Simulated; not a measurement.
# SiO2: response to strain, part 2 of 2

SiO2 is deformed so: equal xx and yy strain of +2 %. What stress and forces result, by LAPW, PAW and all-electron datasets made for the crystal?

DFT PBEsol; a database cell (COD). «Crystal datasets» are all-electron PAW datasets made for this crystal. The steps go on from the part before.

## 5. Datasets made for this crystal

input.yaml reads:

```yaml
crystal:
  lattice:
    - [-2.421531, 2.421531, 3.744]
    - [2.421531, -2.421531, 3.744]
    - [2.421531, 2.421531, -3.744]
  atoms:
    - { symbol: Si, position: [0.0, 0.0, 0.0] }
    - { symbol: Si, position: [0.75, 0.25, 0.5] }
    - { symbol: O, position: [0.99838, 0.625, 0.87338] }
    - { symbol: O, position: [0.375, 0.24838, 0.37338] }
    - { symbol: O, position: [0.75162, 0.125, 0.12662] }
    - { symbol: O, position: [0.875, 0.00162, 0.62662] }
kpoints:
  mp_grid: { grid: [7, 7, 7] }
scf:
  occupations: { method: fermi_dirac, width: 0.03 }
hamiltonian:
  xc: pbesol
  pseudopotentials: { kind: all_electron, datasets: crystal }
output:
  forces: true
  stress: true
  eigenvalues: true
  efg: { contact_densities: true }
```

Started as:

```
$ dft run input.yaml --threads 2 --pin off --max-ram 8192MiB --backend cpu --events-out ev --progress --plain --runs-dir out
```

The program printed:

```text
hamiltonian.pseudopotentials.datasets: crystal makes datasets for this crystal and solves the spheres of its atoms anew in each pass: cutoff 540.0 eV, the density's 2700.0 eV; for an error of 0.50 meV an atom under PBE, 3.0 meV for the cell; an energy difference from a run of another recipe may be off by several times the error for the cell, under r2SCAN by more, where some 0.1 meV an atom stays at smaller errors; O in spheres of 0.863 Å, 6 of its electrons in bands; Si in spheres of 0.773 Å, 4 of its electrons in bands, 8 on its site; only band paths and densities of states list, in semicore columns, the levels of the semicore shells that are solved separately: 2s of Si, 2p of Si
Engine: dft
Pseudopotentials: kind: all_electron
Pseudopotential: Si, paw, valence charge 12, recommended cutoff 540 eV (normal), Koelling and Harmon's equation, gaussian nucleus
Pseudopotential: O, paw, valence charge 6, recommended cutoff 540 eV (normal), Koelling and Harmon's equation, gaussian nucleus
Functional definition: PBEsol
  exchange = pbesol_x
  correlation = pbesol_c
Crystal: 6 atoms, lattice volume = 87.816 Å³
Basis set: ecut = 540 eV, 2503 PW (Γ), exchange–correlation on 90×90×90 points (8 copies of the dense FFT grid, shifted against one another)
Bands: 22, of which v1, the nominal top of the filled ones, is band 16 counted from 1 (15 counted from 0)
Symmetry: 8 space group operations
Space group: I-42d (ITA 122), of the structure as read, at distance tolerance 4.4e-5 Å
k-points: 40 of 343 (time reversal used)
Non-local potential: Si, projectors of the file, l = 0: 1, l = 1: 1
Non-local potential: O, projectors of the file, l = 0: 1, l = 1: 2
PAW form: soft (Blöchl's): semilocal exchange-correlation on the pseudo side does not see the compensation charge
PAW one-centre angular grid: Si, 110 points (default); XC on its mesh's 1809 points in the sphere
PAW one-centre angular grid: O, 110 points (default); XC on its mesh's 1895 points in the sphere
Initial density: superposition of atomic densities (neutral atoms: chi_scale 0, normalization atom)
Initial wavefunctions: pseudopotential atomic-orbital guess
Functional: x = pbesol(κ = 0.804, μ = 0.12345679012345678), c = pbesol(β = 0.046)
iter 1 solved again at ethr=5.95e-2 eV; its pass at ethr=1.00e-1 eV (dr2=1.90e1 eV) is discarded
SCF iter   1: F=—  HF=-23935.115005 eV  |F-HF|=—  |Δ(HF+E_count)|=         —  Δρ=1.53e-1  dr2=1.84e1  ethr=5.95e-2  ⟨swp⟩=2.0  Hψ=5121  notcnv=0
preconditioner: auto → none  [insulator: Δε(μ)=7.462 eV  Ē_g=17.765 eV  σ=0.030 eV  W_gap=1.00  n_scr=14 (ndim 8)  ℏωp=22.4 eV  f_vac=0.106  D(μ)=0.00/eV (n_scr^D=0)  ε∞_Penn≈2.6]
SCF iter   2: F=—  HF=-23930.598841 eV  |F-HF|=—  |Δ(HF+E_count)|=    4.52e0  Δρ=7.86e-2  dr2=2.47e0  ethr=5.76e-2  ⟨swp⟩=3.9  Hψ=2619  notcnv=0  defer=1
iter 3 solved again at ethr=5.36e-4 eV; its pass at ethr=7.73e-3 eV (dr2=1.72e-1 eV) is discarded
SCF iter   3: F=—  HF=-23929.909164 eV  |F-HF|=—  |Δ(HF+E_count)|=   6.90e-1  Δρ=1.99e-2  dr2=1.69e-1  ethr=5.36e-4  ⟨swp⟩=3.0  Hψ=4206  notcnv=0  defer=12
SCF iter   4: F=—  HF=-23929.919275 eV  |F-HF|=—  |Δ(HF+E_count)|=   1.01e-2  Δρ=1.75e-3  dr2=2.48e-3  ethr=5.28e-4  ⟨swp⟩=2.5  Hψ=1781  notcnv=0  defer=12
SCF iter   5: F=—  HF=-23929.920647 eV  |F-HF|=—  |Δ(HF+E_count)|=   1.37e-3  Δρ=4.62e-4  dr2=1.29e-4  ethr=7.75e-6  ⟨swp⟩=4.2  Hψ=2543  notcnv=0  defer=18
SCF iter   6: F=—  HF=-23929.920632 eV  |F-HF|=—  |Δ(HF+E_count)|=   1.44e-5  Δρ=1.71e-4  dr2=9.31e-6  ethr=4.04e-7  ⟨swp⟩=3.2  Hψ=1944  notcnv=0  defer=8
SCF iter   7: F=—  HF=-23929.920637 eV  |F-HF|=—  |Δ(HF+E_count)|=   4.87e-6  Δρ=1.93e-5  dr2=2.02e-7  ethr=2.91e-8  ⟨swp⟩=3.1  Hψ=2150  notcnv=0  defer=4
SCF iter   8: F=-23929.920637 eV  HF=-23929.920637 eV  |F-HF|=3.25e-8  |Δ(HF+E_count)|=   1.46e-7  Δρ=8.43e-6  dr2=4.36e-8  ethr=6.31e-10  ⟨swp⟩=3.1  Hψ=2134  notcnv=0  defer=4
SCF 1 converged in 8 iterations: F = -23929.920632 eV  dr2 = 4.36e-8
  Residual-converged pass: ⟨swp⟩=3.8  Hψ=2193  notcnv=0  max |occ|·‖R‖ = 6.6e-6 eV (tolerance 6.7e-6 eV)  dr2=4.84e-8  dr2_onsite=2.49e-8  max |Δocc| = 0.0e0
SCF converged after 8 iterations
Free energy (F): -23929.920632 eV
Harris-Foulkes:  -23929.920632 eV  (|F-HF|=3.25e-8)
Internal energy: -23929.920632 eV  (E = F + TS)
E sigma→0 (E₀):  -23929.920632 eV
Past the cutoff: the bands carry plane waves up to 1.75 times it, of which those up to 1.5 times it add -0.000099 eV an atom, each by itself; the spheres take 0.000128 eV an atom off the energy for waves past 1.75 times it
By the cutoff:   a pressure is off by up to 0.006 GPa (1.2 times the spheres' own share and the shells' term, over an atom's volume, and 0.004 GPa: a bound that held against runs at twice the plane waves)
Past the cutoffs: a stress includes 0.0033 GPa for waves and charges beyond them, in addition to the slope of what the spheres take
In the spheres:  the bands' charges fall short by 1.3e-7 e at most (sound up to 1e-3), those of shells solved beside the bands by 1.9e-7 e (sound up to 5e-4)
Fermi energy:    4.275428 eV
--- Per-component energies (eV) ---
  The terms above E_closure are by the made datasets' own strengths, without shells solved beside the bands.
--- Forces (eV/Å), atoms counted from 1 ---
  atom   1  Si     0.00000000    -0.00000000     0.00000000
  atom   2  Si     0.00000000     0.00000000     0.00000000
  atom   3  O      0.00000000    -0.51478957     0.00000000
  atom   4  O     -0.51478957     0.00000000     0.00000000
  atom   5  O      0.00000000     0.51478957     0.00000000
  atom   6  O      0.51478957     0.00000000    -0.00000000
  max |Σ_I F_I| component: 2.13e-16 eV/Å
--- Stress (GPa, compression-positive) ---
       -4.821260      -0.000000       0.000000
       -0.000000      -4.821260       0.000000
        0.000000       0.000000      -5.810044
  P = ⅓ Tr σ = -5.1509 GPa (-51.509 kbar)
  It holds what live shells' own plane waves past their cutoff add
--- PAW observables at the nuclei: V_zz in 10²¹ V/m², potentials from the cell's mean, atoms counted from 1 ---
  atom   1  Si V_zz =    -0.379001   η = 0.0000   by run symmetry: allowed
            electrostatic potential = -1351.959565 V   contact ρ = 12761.241287 e/Å³
  atom   2  Si V_zz =    -0.379001   η = 0.0000   by run symmetry: allowed
            electrostatic potential = -1351.959565 V   contact ρ = 12761.241287 e/Å³
  atom   3  O  V_zz =    +9.037882   η = 0.3164   by run symmetry: allowed
            electrostatic potential = -616.444707 V   contact ρ = 2141.122432 e/Å³
  atom   4  O  V_zz =    +9.037882   η = 0.3164   by run symmetry: allowed
            electrostatic potential = -616.444707 V   contact ρ = 2141.122432 e/Å³
  atom   5  O  V_zz =    +9.037882   η = 0.3164   by run symmetry: allowed
            electrostatic potential = -616.444707 V   contact ρ = 2141.122432 e/Å³
  atom   6  O  V_zz =    +9.037882   η = 0.3164   by run symmetry: allowed
            electrostatic potential = -616.444707 V   contact ρ = 2141.122432 e/Å³
--- Band table (eV; the first three rows and the last of 40) ---
  k-point 0: bands = ["-17.4436", "-15.4087", "-15.4087", "-15.3734", "-7.3228", "-3.8130", "-3.8130", "-3.4864", "-1.0408", "-0.4883", "0.0666", "0.0666", "0.1235", "0.3171", "1.3583", "1.3583", "7.1018", "9.8208", "12.3316", "12.3382"]
  k-point 1: bands = ["-17.3589", "-15.5357", "-15.4178", "-15.3839", "-7.1378", "-4.0163", "-3.7136", "-3.3696", "-1.1111", "-0.4168", "-0.2425", "0.0319", "0.0759", "0.4820", "1.3229", "1.3259", "7.5632", "10.1070", "11.5524", "12.1311"]
  k-point 2: bands = ["-17.1154", "-15.8670", "-15.4368", "-15.4121", "-6.6330", "-4.4890", "-3.4611", "-3.1953", "-1.2588", "-0.6984", "-0.3234", "-0.2324", "0.1953", "0.6928", "1.2312", "1.2527", "8.6760", "10.7740", "11.0216", "11.6396"]
  k-point 39: bands = ["-16.5873", "-16.4946", "-15.4484", "-15.4390", "-5.4312", "-5.2155", "-3.2719", "-3.2002", "-1.0955", "-0.8281", "-0.6179", "-0.1898", "-0.0987", "0.0709", "1.1855", "1.2427", "10.1360", "10.2767", "10.6394", "10.8400"]
```

Run time: 24 s. Hardware: 2 threads of Arm Neoverse V1, shared host; peak memory 0.99 GiB.

This run gives: pressure -5.15 GPa; gap on the k mesh 5.74 eV (an odd mesh misses the zone boundary); largest force 0.515 eV/Å; Vzz Si1 -0.38 (η = 0.00), O3 9.04 (η = 0.32) (10²¹ V/m²).

## 6. Side by side

Stress (GPa, compression positive):

| method | xx | yy | zz | yz | xz | xy |
| --- | --- | --- | --- | --- | --- | --- |
| LAPW | -4.82 | -4.82 | -5.81 | 0.00 | 0.00 | 0.00 |
| PAW | -4.76 | -4.76 | -5.74 | 0.00 | 0.00 | 0.00 |
| crystal datasets | -4.82 | -4.82 | -5.81 | 0.00 | 0.00 | 0.00 |

Forces (eV/Å):

| atom | LAPW x | LAPW y | LAPW z | PAW x | PAW y | PAW z | crystal datasets x | crystal datasets y | crystal datasets z |
| --- | --- | --- | --- | --- | --- | --- | --- | --- | --- |
| Si1 | 0.000 | 0.000 | 0.000 | 0.000 | 0.000 | 0.000 | 0.000 | 0.000 | 0.000 |
| Si2 | 0.000 | 0.000 | 0.000 | 0.000 | 0.000 | 0.000 | 0.000 | 0.000 | 0.000 |
| O3 | 0.000 | -0.515 | 0.000 | 0.000 | -0.510 | 0.000 | 0.000 | -0.515 | 0.000 |
| O4 | -0.515 | 0.000 | 0.000 | -0.510 | 0.000 | 0.000 | -0.515 | 0.000 | 0.000 |
| O5 | 0.000 | 0.515 | 0.000 | 0.000 | 0.510 | 0.000 | 0.000 | 0.515 | 0.000 |
| O6 | 0.515 | 0.000 | 0.000 | 0.510 | 0.000 | 0.000 | 0.515 | 0.000 | 0.000 |

| method | pressure (GPa) | gap on the k mesh (eV) | largest force (eV/Å) | Vzz Si1 (10²¹ V/m²) | Vzz O3 (10²¹ V/m²) | SCF cycles, all passes |
| --- | --- | --- | --- | --- | --- | --- |
| LAPW | -5.15 | 5.74 | 0.515 | – | – | 8 |
| PAW | -5.09 | 5.73 | 0.510 | -0.37 | 9.30 | 6 |
| crystal datasets | -5.15 | 5.74 | 0.515 | -0.38 | 9.04 | 8 |

## 7. Results

The summary covers parts 1 to 2.

| quantity | value |
| --- | --- |
| pressure | LAPW -5.15, PAW -5.09, crystal datasets -5.15 GPa |
| largest shear or deviatoric stress (LAPW) | 0.66 GPa |

**Reading.** The largest part of the stress beyond the pressure is 0.66 GPa in size, in the zz component; the atoms are carried along and not relaxed. No run of the undeformed cell stands beside it, so the pressure holds what the given cell had before the change. PAW: stress within 0.07 GPa of LAPW, forces within 5 meV/Å. Crystal datasets: stress within 0.01 GPa of LAPW, forces within 1 meV/Å.
